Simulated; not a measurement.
# Y2GeS: further runs on a relaxed guess

Aim: for this structure of Y2GeS, compute bands, density of states and charges.

Method: DFT PBE, scalar-relativistic, plane waves, PAW.

1 further run of the same task is left out (set aside as unsound or not needed).

### 1 The system as given

The structure is trigonal, space group P-3m1 (No. 164). The conventional cell has a = 3.965 Å, b = 3.965 Å, c = 7.008 Å, α = 90.00°, β = 90.00°, γ = 120.00°. Around Y (site symmetry 3m) lie 3 Ge at 2.86 Å and 3 S at 2.91 Å. Ge (site symmetry -3m) is surrounded by 6 Y at 2.86 Å. Around S (site symmetry -3m) lie 6 Y at 2.91 Å.

Coordinates:

```xyz
4
Lattice="3.9653 0.0000 0.0000 -1.9827 3.4341 0.0000 0.0000 0.0000 7.0084" Properties=species:S:1:pos:R:3 pbc="T T T"
Y     0.0000    2.2894    1.7136
Y     1.9827    1.1447    5.2948
Ge    0.0000    0.0000    0.0000
S     0.0000    0.0000    3.5042
```

It is the end of an earlier relaxation with the same method, from a database cell with other species swapped in; it needn't be the stable form of this composition. At a tolerance of 0.05 Å it has space group P-3m1 (No. 164); it has 23.86 Å³/atom, an uncorrected energy of -1.30 eV/atom over the elements.

### 2 Static run: bands, density of states and charges

File input.yaml:

```yaml
crystal:
  lattice:
    - [3.9653326847, 0.0, 0.0]
    - [-1.9826663423, 3.4340788394, 0.0]
    - [0.0, 0.0, 7.0084325123]
  atoms:
    - { symbol: "Y", position: [0.3333333333, 0.6666666667, 0.2445076937] }
    - { symbol: "Y", position: [0.6666666667, 0.3333333333, 0.7554923063] }
    - { symbol: Ge, position: [0.0, 0.0, 0.0] }
    - { symbol: S, position: [0.0, 0.0, 0.5] }
basis:
  ecutwfc: 420
kpoints:
  mp_grid: { grid: [12, 12, 8] }
  band_path:
    path:
      - [[0.0, 0.0, 0.0], [0.5, 0.0, 0.0], [0.33333333, 0.33333333, 0.0], [0.0, 0.0, 0.0], [0.0, 0.0, 0.5], [0.5, 0.0, 0.5], [0.33333333, 0.33333333, 0.5], [0.0, 0.0, 0.5]]
      - [[0.5, 0.0, 0.5], [0.5, 0.0, 0.0]]
      - [[0.33333333, 0.33333333, 0.5], [0.33333333, 0.33333333, 0.0]]
    npoints: 14
hamiltonian:
  xc: pbe
scf:
  occupations: { method: gaussian, width: 0.1 }
  n_extra_bands: 10
output:
  forces: true
  stress: true
  eigenvalues: true
  populations: true
  dos: { projected: true, de: 0.02, nscf_kmesh: { grid: [15, 15, 10] } }
  bader: true
  write_density: true
  write_potential: true
  elf: true
  volumetric_format: npy
```

Launch:

```console
dft run input.yaml --threads 1 --pin off --max-ram 2048MiB --backend cpu --events-out ev --progress --plain --runs-dir out
```

The log of the run:

```text
Warning: RAYON_NUM_THREADS=1 ignored (pool sized by the plan → 1); use --threads N
scf.n_extra_bands = 10 over 21 filled bands (N_el = 42.0): the run solves 31 bands
Engine: dft, aarch64-unknown-linux-gnu
Pseudopotentials: kind: paw
Pseudopotential: Y, paw, valence charge 11, recommended cutoff 420 eV (normal), Y.paw
Pseudopotential: Ge, paw, valence charge 14, recommended cutoff 420 eV (normal), Ge.paw
Pseudopotential: S, paw, valence charge 6, recommended cutoff 420 eV (normal), S.paw
Functional definition: PBE
  parameter kappa = 0.804
  parameter beta = 0.06672455060314922
  exchange = pbe_x(kappa = kappa, mu = beta*pi^2/3)
  correlation = pbe_c(beta = beta)
Crystal: 4 atoms, lattice volume = 95.436 Å³
Basis set: ecut = 420 eV, 1883 PW (Γ), exchange–correlation on 54×54×96 points (8 copies of the dense FFT grid, shifted against one another)
Bands: 31, of which v1, the nominal top of the filled ones, is band 21 counted from 1 (20 counted from 0)
Symmetry: 12 space group operations
Space group: P-3m1 (ITA 164), of the structure as read, at distance tolerance 4.6e-5 Å
k-points: 131 of 1152
Non-local potential: Y, projectors of the file, l = 0: 3, l = 1: 2, l = 2: 2, l = 3: 1
Non-local potential: Ge, projectors of the file, l = 0: 2, l = 1: 2, l = 2: 3, l = 3: 1
Non-local potential: S, projectors of the file, l = 0: 2, l = 1: 2, l = 2: 2
PAW form: soft (Blöchl's): semilocal exchange-correlation on the pseudo side does not see the compensation charge
PAW one-centre angular grid: Y, 590 points (default); XC on 64 Gauss nodes
PAW one-centre angular grid: Ge, 590 points (default); XC on 64 Gauss nodes
PAW one-centre angular grid: S, 110 points (default); XC on 64 Gauss nodes
Initial density: superposition of atomic densities (neutral atoms: chi_scale 0, normalization atom), corrected by the library's trained network
Initial wavefunctions: pseudopotential atomic-orbital guess
Functional: x = pbe(κ = 0.804, μ = 0.2195149727645171), c = pbe(β = 0.06672455060314922)
SCF iter   1: F=—  HF=-12899.608154 eV  |F-HF|=—  |Δ(HF+E_count)|=         —  Δρ=4.50e-3  dr2=7.58e-2  ethr=1.77e-3  ⟨swp⟩=6.0  Hψ=16952  notcnv=0  defer=42
preconditioner: auto → Kerker (q_TF=auto, 2.379 Å⁻¹)  [metal: Δε(μ)=0.013 eV  Ē_g=18.558 eV  σ=0.100 eV  W_gap=0.07  n_scr=22 (ndim 8)  ℏωp=23.4 eV  f_vac=0.000  D(μ)=1.73/eV (n_scr^D=4)]
SCF iter   2: F=—  HF=-12899.598239 eV  |F-HF|=—  |Δ(HF+E_count)|=   9.91e-3  Δρ=2.77e-3  dr2=3.30e-2  ethr=1.81e-4  ⟨swp⟩=1.0  Hψ=5109  notcnv=0  defer=49
SCF iter   3: F=—  HF=-12899.593486 eV  |F-HF|=—  |Δ(HF+E_count)|=   4.75e-3  Δρ=1.22e-3  dr2=3.26e-3  ethr=7.86e-5  ⟨swp⟩=2.9  Hψ=6067  notcnv=0  defer=49
SCF iter   4: F=—  HF=-12899.592449 eV  |F-HF|=—  |Δ(HF+E_count)|=   1.04e-3  Δρ=6.72e-4  dr2=1.06e-3  ethr=7.75e-6  ⟨swp⟩=2.0  Hψ=6251  notcnv=0  defer=49
SCF iter   5: F=—  HF=-12899.592249 eV  |F-HF|=—  |Δ(HF+E_count)|=   2.00e-4  Δρ=2.76e-4  dr2=1.44e-4  ethr=2.52e-6  ⟨swp⟩=2.0  Hψ=4809  notcnv=0  defer=49
SCF iter   6: F=—  HF=-12899.592221 eV  |F-HF|=—  |Δ(HF+E_count)|=   2.77e-5  Δρ=1.20e-4  dr2=1.89e-5  ethr=3.44e-7  ⟨swp⟩=2.0  Hψ=4421  notcnv=0  defer=49
SCF iter   7: F=—  HF=-12899.592228 eV  |F-HF|=—  |Δ(HF+E_count)|=   6.71e-6  Δρ=4.07e-5  dr2=2.43e-6  ethr=4.50e-8  ⟨swp⟩=2.0  Hψ=6221  notcnv=0  defer=53
SCF iter   8: F=—  HF=-12899.592227 eV  |F-HF|=—  |Δ(HF+E_count)|=   2.26e-7  Δρ=1.17e-5  dr2=1.62e-7  ethr=5.79e-9  ⟨swp⟩=2.5  Hψ=5666  notcnv=0  defer=53
SCF iter   9: F=-12899.592228 eV  HF=-12899.592228 eV  |F-HF|=3.02e-10  |Δ(HF+E_count)|=   3.00e-8  Δρ=1.86e-6  dr2=4.81e-9  ethr=2.38e-10  ⟨swp⟩=11.9  Hψ=23054  notcnv=0
SCF 1 converged in 9 iterations: F = -12899.592228 eV  dr2 = 4.81e-9
NSCF: frozen V_eff on 129 k-points
NSCF: frozen V_eff on 238 k-points
SCF converged after 9 iterations
Free energy (F): -12899.592228 eV
Harris-Foulkes:  -12899.592228 eV  (|F-HF|=3.02e-10)
Internal energy: -12899.581120 eV  (E = F + TS)
E sigma→0 (E₀):  -12899.586674 eV
Entropy (-TS):   -0.011107 eV (-2.777 meV/atom)
Fermi energy:    10.136980 eV
--- Per-component energies (eV) ---
  E_band       = -322.114662
  E_kinetic    = 831.649469
  E_local      = -3913.996035  (includes V_loc(G=0)·N_el)
  E_nonlocal   = 545.416070
  E_hartree    = 1595.921401
  E_xc         = -522.287930
  E_vxc        = -554.145287  (∫ρ·V_xc dr)
  E_paw        = -8269.958270  (= ΣΔE_a)
  E_vpaw       = -422.882141  (= ΣTr[D̂ρ^β])
  E_aug_tail   = 0.000330  (compensation charges beyond the density's cutoff)
  E_ewald      = -3166.326156
  E_smearing   = -0.011107  (= −TS)
  E_closure    = -0.000000  (closes the sum)
  Σ components = -12899.592228   (vs F -12899.592228, Δ=0.00e0)
--- Forces (eV/Å), atoms counted from 1 ---
  atom   1  Y      0.00000000     0.00000000    -0.00165373
  atom   2  Y     -0.00000000    -0.00000000     0.00165373
  atom   3  Ge    -0.00000000     0.00000000    -0.00000000
  atom   4  S     -0.00000000     0.00000000     0.00000000
  max |Σ_I F_I| component: 2.31e-17 eV/Å
--- Stress (GPa, compression-positive) ---
        0.028851       0.000000       0.000000
        0.000000       0.028851       0.000000
        0.000000       0.000000       0.013140
  P = ⅓ Tr σ = 0.0236 GPa (0.236 kbar)
--- Band table (eV; the first three rows and the last of 131) ---
  k-point 0: bands = ["-32.5327", "-32.5228", "-13.0417", "-13.0417", "-12.9630", "-12.9374", "-12.9374", "-12.6603", "-12.4805", "-12.4713", "-12.4713", "-12.4048", "-12.4048", "-3.4029", "2.0176", "4.7764", "6.9112", "6.9112", "10.0067", "10.2882", "10.2882", "10.7000", "11.4726", "11.4726", "11.9577", "11.9577", "12.0459", "13.6648", "14.6758", "14.6758", "16.2317"]
  k-point 1: bands = ["-32.5324", "-32.5232", "-13.0416", "-13.0416", "-12.9625", "-12.9374", "-12.9374", "-12.6541", "-12.4878", "-12.4720", "-12.4720", "-12.4041", "-12.4041", "-3.3971", "1.9565", "4.9282", "6.9098", "6.9098", "9.5034", "10.2079", "10.2079", "11.0476", "11.6164", "11.6164", "12.0293", "12.0293", "12.0926", "13.7874", "14.5047", "14.5047", "15.7472"]
  k-point 2: bands = ["-32.5313", "-32.5242", "-13.0415", "-13.0415", "-12.9611", "-12.9374", "-12.9374", "-12.6360", "-12.5084", "-12.4738", "-12.4738", "-12.4025", "-12.4025", "-3.3831", "1.8231", "5.3254", "6.9062", "6.9062", "8.7215", "10.0575", "10.0575", "11.4304", "11.9410", "11.9410", "12.1717", "12.2342", "12.2342", "14.0950", "14.0950", "14.0989", "15.1647"]
  k-point 130: bands = ["-32.5134", "-32.5134", "-13.0533", "-13.0533", "-12.9548", "-12.9425", "-12.9425", "-12.6358", "-12.6214", "-12.6007", "-12.6007", "-12.4219", "-12.4219", "-2.9749", "2.9103", "5.4460", "5.4460", "6.2307", "8.2904", "8.2904", "8.9421", "11.7644", "11.7644", "13.1311", "13.1311", "13.6154", "13.6154", "14.0565", "14.7005", "15.5078", "15.9166"]
--- Löwdin populations: 4 sites ---
  site symbol       q [e]
     0      Y     10.4720
     1      Y     10.4720
     2     Ge     14.5529
     3      S      6.4019
  spilling = 0.002410 (of n_electrons = 42.000000)
--- Bader charges: 4 sites ---
  site symbol  charge [e]  shift [e]
     0      Y      1.6188     0.0000
     1      Y      1.6188     0.0000
     2     Ge     -1.7683     0.0000
     3      S     -1.4693     0.0000
  estimated error of the sums over rays = 5.3e-4 e
```

Run time: 71 s. Hardware: 1 thread of Arm Neoverse V1, shared host; peak memory 0.69 GiB.

By site:

```
atom  Löwdin electrons  Bader charge (e)  Bader volume (Å³)
  Y1             10.47             +1.62               17.3
  Y2             10.47             +1.62               17.3
 Ge3             14.55             -1.77               31.6
  S4              6.40             -1.47               29.3
```

From bands.tsv, the levels nearest the Fermi level at the path's corners, in eV from the Fermi level:

```
point  band 18  band 19  band 20  band 21  band 22  band 23  band 24  band 25
    Γ    -3.23    -0.13     0.15     0.15     0.56     1.34     1.34     1.82
    M    -3.62    -2.40    -0.61    -0.14    -0.11     2.50     2.73     3.06
    K    -4.28    -2.02    -2.02    -0.31     1.32     1.32     3.01     3.44
    Γ    -3.23    -0.13     0.15     0.15     0.56     1.34     1.34     1.82
    A    -3.24    -2.53    -0.24    -0.24     1.69     2.01     2.39     2.39
    L    -3.58    -2.75    -1.59    -0.29     0.62     1.04     3.52     3.56
    H    -3.91    -1.85    -1.85    -1.20     1.63     1.63     2.99     2.99
    A    -3.24    -2.53    -0.24    -0.24     1.69     2.01     2.39     2.39
    L    -3.58    -2.75    -1.59    -0.29     0.62     1.04     3.52     3.56
    M    -3.62    -2.40    -0.61    -0.14    -0.11     2.50     2.73     3.06
    H    -3.91    -1.85    -1.85    -1.20     1.63     1.63     2.99     2.99
    K    -4.28    -2.02    -2.02    -0.31     1.32     1.32     3.01     3.44
```

Counts of states by energy window (eV from the Fermi level), total and by projection:

```csv
from,to,total,Y 5s,Y 4d,Ge 4s,Ge 4p,S 3p
-8,-7,1.69,0.16,0.34,1.07,0.02,0.03
-7,-6,0.00,0.00,0.00,0.00,0.00,0.00
-6,-5,0.46,0.05,0.07,0.01,0.02,0.30
-5,-4,3.41,0.18,0.61,0.05,0.15,2.34
-4,-3,2.13,0.02,0.39,0.02,0.01,1.68
-3,-2,1.26,0.07,0.34,0.01,0.72,0.06
-2,-1,2.07,0.07,0.87,0.02,0.95,0.09
-1,0,2.69,0.03,1.28,0.01,1.14,0.16
0,1,1.70,0.05,1.22,0.01,0.23,0.10
1,2,2.20,0.08,1.75,0.01,0.13,0.08
2,3,3.45,0.22,2.70,0.03,0.09,0.09
3,4,5.81,0.38,4.32,0.07,0.28,0.23
```

The solved bands begin to run out at 4.5 eV, so nothing above is shown.

Below -8 eV lie 28 or so more states.

Density in a lattice plane of the grid's cell (edges 3.97 and 7.01 Å, at 0.000 of the third edge), which holds Ge and S.

Ten even steps from '0' (-0.04 e/Å³) to '9' (56.50 e/Å³):
```
21000000000001
00000000000000
00000000000000
00000000000000
00000000000000
00000000000000
00000000000000
00000000000000
00000000000000
00000000000000
00000000000000
00000000000000
00000000000000
00000000000000
00000000000000
00000000000000
00000000000000
00000000000000
21000000000001
94000000000004
```
Columns run along the first of these edges and rows up along the second, over one cell in 14 and 20 even steps from the bottom left corner. Atoms in the plane (fractional): Ge at (0.00, 0.00), S at (0.00, 0.50).

ELF in the same plane.

Ten even steps from '0' (0.02) to '9' (0.85):
```
00356632366530
34566411146654
56664100014666
55531011101355
22210012100122
44310012100134
88752000002578
99996200026999
36998510158996
01899620269981
36998510158996
99996200026999
88752000002578
44310012100134
22210012100122
55531011101355
56664100014666
34566411146654
00356632366530
30246642466420
```
Columns run along the first of these edges and rows up along the second, over one cell in 14 and 20 even steps from the bottom left corner. Atoms in the plane (fractional): Ge at (0.00, 0.00), S at (0.00, 0.50).

Both are smooth fields of the valence electrons: close to the nuclei they are not physical.

Maxima of ELF outside the ion cores: 0.86 in the shell around S, 0.9 Å from S; 0.69 beside Ge, off the lines to its neighbours, 1.4 Å from Ge.

### 3 Changed: mp_grid.grid [18, 18, 12], preconditioner resta

File input.yaml:

```yaml
crystal:
  lattice:
    - [3.9653326847, 0.0, 0.0]
    - [-1.9826663423, 3.4340788394, 0.0]
    - [0.0, 0.0, 7.0084325123]
  atoms:
    - { symbol: "Y", position: [0.3333333333, 0.6666666667, 0.2445076937] }
    - { symbol: "Y", position: [0.6666666667, 0.3333333333, 0.7554923063] }
    - { symbol: Ge, position: [0.0, 0.0, 0.0] }
    - { symbol: S, position: [0.0, 0.0, 0.5] }
basis:
  ecutwfc: 420
kpoints:
  mp_grid: { grid: [18, 18, 12] }
hamiltonian:
  xc: pbe
scf:
  occupations: { method: gaussian, width: 0.1 }
  mixing: { preconditioner: resta }
output:
  forces: true
  eigenvalues: true
  stress: true
```

Launch:

```console
dft run input.yaml --threads 1 --pin off --max-ram 2048MiB --backend cpu --events-out ev --progress --plain --runs-dir out
```

The log of the run:

```text
Warning: RAYON_NUM_THREADS=1 ignored (pool sized by the plan → 1); use --threads N
Engine: dft, aarch64-unknown-linux-gnu
Pseudopotentials: kind: paw
Pseudopotential: Y, paw, valence charge 11, recommended cutoff 420 eV (normal), Y.paw
Pseudopotential: Ge, paw, valence charge 14, recommended cutoff 420 eV (normal), Ge.paw
Pseudopotential: S, paw, valence charge 6, recommended cutoff 420 eV (normal), S.paw
Functional definition: PBE
  parameter kappa = 0.804
  parameter beta = 0.06672455060314922
  exchange = pbe_x(kappa = kappa, mu = beta*pi^2/3)
  correlation = pbe_c(beta = beta)
Crystal: 4 atoms, lattice volume = 95.436 Å³
Basis set: ecut = 420 eV, 1883 PW (Γ), exchange–correlation on 54×54×96 points (8 copies of the dense FFT grid, shifted against one another)
Bands: 26, of which v1, the nominal top of the filled ones, is band 21 counted from 1 (20 counted from 0)
Symmetry: 12 space group operations
Space group: P-3m1 (ITA 164), of the structure as read, at distance tolerance 4.6e-5 Å
k-points: 394 of 3888
Non-local potential: Y, projectors of the file, l = 0: 3, l = 1: 2, l = 2: 2, l = 3: 1
Non-local potential: Ge, projectors of the file, l = 0: 2, l = 1: 2, l = 2: 3, l = 3: 1
Non-local potential: S, projectors of the file, l = 0: 2, l = 1: 2, l = 2: 2
PAW form: soft (Blöchl's): semilocal exchange-correlation on the pseudo side does not see the compensation charge
PAW one-centre angular grid: Y, 590 points (default); XC on 64 Gauss nodes
PAW one-centre angular grid: Ge, 590 points (default); XC on 64 Gauss nodes
PAW one-centre angular grid: S, 110 points (default); XC on 64 Gauss nodes
Initial density: superposition of atomic densities (neutral atoms: chi_scale 0, normalization atom), corrected by the library's trained network
Initial wavefunctions: pseudopotential atomic-orbital guess
Functional: x = pbe(κ = 0.804, μ = 0.2195149727645171), c = pbe(β = 0.06672455060314922)
SCF iter   1: F=—  HF=-12899.608446 eV  |F-HF|=—  |Δ(HF+E_count)|=         —  Δρ=4.50e-3  dr2=7.60e-2  ethr=1.77e-3  ⟨swp⟩=6.1  Hψ=42059  notcnv=0
preconditioner: resta → none: no Penn estimate of ε∞ (the spectrum reads as a metal's), so the residual is mixed unfiltered; type scf.mixing.eps_inf to filter at a value of your own  [metal: Δε(μ)=0.006 eV  Ē_g=17.475 eV  σ=0.100 eV  W_gap=0.04  ℏωp=23.4 eV]
SCF iter   2: F=—  HF=-12899.613537 eV  |F-HF|=—  |Δ(HF+E_count)|=   5.09e-3  Δρ=4.58e-3  dr2=1.14e-1  ethr=1.81e-4  ⟨swp⟩=2.8  Hψ=18394  notcnv=0  defer=250
SCF iter   3: F=—  HF=-12899.591923 eV  |F-HF|=—  |Δ(HF+E_count)|=   2.16e-2  Δρ=1.41e-3  dr2=1.69e-3  ethr=1.81e-4  ⟨swp⟩=2.0  Hψ=14355  notcnv=0  defer=250
SCF iter   4: F=—  HF=-12899.592263 eV  |F-HF|=—  |Δ(HF+E_count)|=   3.41e-4  Δρ=2.87e-4  dr2=1.13e-4  ethr=4.03e-6  ⟨swp⟩=2.8  Hψ=20914  notcnv=0  defer=81
SCF iter   5: F=—  HF=-12899.592288 eV  |F-HF|=—  |Δ(HF+E_count)|=   2.45e-5  Δρ=1.22e-4  dr2=2.16e-5  ethr=2.68e-7  ⟨swp⟩=3.0  Hψ=18386  notcnv=0  defer=81
SCF iter   6: F=—  HF=-12899.592294 eV  |F-HF|=—  |Δ(HF+E_count)|=   6.42e-6  Δρ=3.52e-5  dr2=3.55e-6  ethr=5.14e-8  ⟨swp⟩=2.0  Hψ=13255  notcnv=0  defer=81
SCF iter   7: F=-12899.592294 eV  HF=-12899.592294 eV  |F-HF|=2.62e-9  |Δ(HF+E_count)|=   1.69e-7  Δρ=7.17e-6  dr2=3.74e-8  ethr=2.38e-10  ⟨swp⟩=6.1  Hψ=42535  notcnv=0
SCF 1 converged in 7 iterations: F = -12899.592294 eV  dr2 = 3.74e-8
SCF converged after 7 iterations
Free energy (F): -12899.592294 eV
Harris-Foulkes:  -12899.592294 eV  (|F-HF|=2.62e-9)
Internal energy: -12899.581143 eV  (E = F + TS)
E sigma→0 (E₀):  -12899.586718 eV
Entropy (-TS):   -0.011152 eV (-2.788 meV/atom)
Fermi energy:    10.140897 eV
--- Per-component energies (eV) ---
  E_band       = -322.118052
  E_kinetic    = 831.648806
  E_local      = -3913.999167  (includes V_loc(G=0)·N_el)
  E_nonlocal   = 545.416911
  E_hartree    = 1595.924144
  E_xc         = -522.287443
  E_vxc        = -554.144690  (∫ρ·V_xc dr)
  E_paw        = -8269.958568  (= ΣΔE_a)
  E_vpaw       = -422.880772  (= ΣTr[D̂ρ^β])
  E_aug_tail   = 0.000330  (compensation charges beyond the density's cutoff)
  E_ewald      = -3166.326156
  E_smearing   = -0.011152  (= −TS)
  E_closure    = 0.000000  (closes the sum)
  Σ components = -12899.592294   (vs F -12899.592294, Δ=0.00e0)
--- Forces (eV/Å), atoms counted from 1 ---
  atom   1  Y      0.00000000     0.00000000    -0.00396957
  atom   2  Y     -0.00000000    -0.00000000     0.00396957
  atom   3  Ge     0.00000000    -0.00000000    -0.00000000
  atom   4  S     -0.00000000     0.00000000    -0.00000000
  max |Σ_I F_I| component: 2.31e-17 eV/Å
--- Stress (GPa, compression-positive) ---
        0.030504       0.000000       0.000000
        0.000000       0.030504       0.000000
        0.000000       0.000000       0.002733
  P = ⅓ Tr σ = 0.0212 GPa (0.212 kbar)
--- Band table (eV; the first three rows and the last of 394) ---
  k-point 0: bands = ["-32.5325", "-32.5226", "-13.0420", "-13.0420", "-12.9635", "-12.9378", "-12.9378", "-12.6603", "-12.4805", "-12.4710", "-12.4710", "-12.4046", "-12.4046", "-3.4033", "2.0176", "4.7763", "6.9108", "6.9108", "10.0066", "10.2882", "10.2882", "10.7000", "11.4728", "11.4728", "11.9577", "11.9577"]
  k-point 1: bands = ["-32.5324", "-32.5228", "-13.0420", "-13.0420", "-12.9632", "-12.9378", "-12.9378", "-12.6575", "-12.4838", "-12.4714", "-12.4714", "-12.4043", "-12.4043", "-3.4007", "1.9891", "4.8452", "6.9102", "6.9102", "9.7377", "10.2496", "10.2496", "10.8984", "11.5400", "11.5400", "11.9896", "11.9896"]
  k-point 2: bands = ["-32.5319", "-32.5232", "-13.0419", "-13.0419", "-12.9625", "-12.9378", "-12.9378", "-12.6493", "-12.4933", "-12.4723", "-12.4723", "-12.4035", "-12.4035", "-3.3934", "1.9155", "5.0388", "6.9083", "6.9083", "9.2488", "10.1589", "10.1589", "11.1888", "11.7131", "11.7131", "12.0841", "12.0841"]
  k-point 393: bands = ["-32.5132", "-32.5132", "-13.0536", "-13.0536", "-12.9552", "-12.9428", "-12.9428", "-12.6355", "-12.6212", "-12.6005", "-12.6005", "-12.4219", "-12.4219", "-2.9753", "2.9103", "5.4457", "5.4457", "6.2305", "8.2906", "8.2906", "8.9421", "11.7644", "11.7644", "13.1311", "13.1311", "13.6154"]
```

Run time: 48 s. Hardware: 1 thread of Arm Neoverse V1, shared host; peak memory 0.88 GiB.

| run | ending | energy change | pressure (GPa) | gap (eV) | force (eV/Å) | cycles | time |
| --- | --- | --- | --- | --- | --- | --- | --- |
| step 2 | converged | 0 | 0.0 | 0.00 | 0.00 | 9 | 71 s |
| variant | converged | 0.0 meV/atom | 0.0 | 0.00 | 0.00 | 7 | 48 s |

Changing the k-point mesh and mixing hardly moves the energy: 0.0 meV/atom.

### 4 What came out

| quantity | value |
| --- | --- |
| gap | none (metal) |
| states at the Fermi level | 1.82 per eV per cell |
| Bader charges | Y +1.62, Ge -1.77, S -1.47 e |

Bands cross the Fermi level: a metal at this level of theory. Of the projected weight within 0.25 eV of the Fermi level, the largest part is Y 4d (54 %) and Ge 4p (38 %). Charge transfer between the atoms is strong (Bader charges up to 1.8 e).
